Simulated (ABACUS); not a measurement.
HfTaNO3, 6 atoms in the cell. Symmetry: Pmm2, No. 25, orthorhombic system. The conventional cell has a = 3.523 Å, b = 3.590 Å, c = 5.294 Å, α = 90.00°, β = 90.00°, γ = 90.00°. Ta (site symmetry mm2) is surrounded by 2 N at 2.00 Å and 2 O at 2.02 Å. Hf (site symmetry mm2) is surrounded by 4 O at 2.03 to 2.06 Å. Around O (site symmetry mm2) lie 2 Hf at 2.03 Å. O (site symmetry mm2) is surrounded by 2 Hf at 2.06 Å. O (site symmetry mm2) is surrounded by 2 Ta at 2.02 Å. N (site symmetry mm2) has 2 Ta at 2.00 Å as nearest neighbours. The cell comes from a database or a generator and needn't be the stable form of this composition.

```yaml
Program: ABACUS 3.10.1
Task: band structure
Functional: r2SCAN
Potentials_or_basis: SG15 ONCV 1.2 PBE
Cutoff: 1320 eV
Density_cutoff: 5279 eV
Basis: plane waves
Occupations: fermi-dirac, width 0.05 eV
Spin: no spin polarisation
Radial_cutoff_of_the_potentials_pseudo_rcut: 7 bohr
Threshold_of_the_eigensolver: 1e-07 Ry
Density: read from an earlier self-consistent run
Path: G-X-S-Y-G-Z-U-R-T-Z, Y-T, U-X, S-R
Points_for_each_segment_of_the_path: 6
SCF_threshold_on_the_density: 1e-08
Max_SCF_steps: 100
Eigensolver: dav
Mixing: broyden
Mixing_share: 0.7
Symmetry_key: -1
Bands: 52
```

Potentials or basis: SG15 ONCV 1.2 PBE, plane waves.

The run is started by

```sh
$ OMP_NUM_THREADS=1 mpirun -np 4 abacus > log
```

Hardware: 4 MPI ranks on AMD EPYC 9R45 96-Core Processor (Zen 5), with other jobs on the host.

Estimate the wall time of this run.

It took 77 s on 4 MPI ranks on AMD EPYC 9R45 96-Core Processor (Zen 5), on a shared host, peak memory 1.2 GiB a rank. Counts: scf iterations 1, k points 76, bands 52, ranks 4.
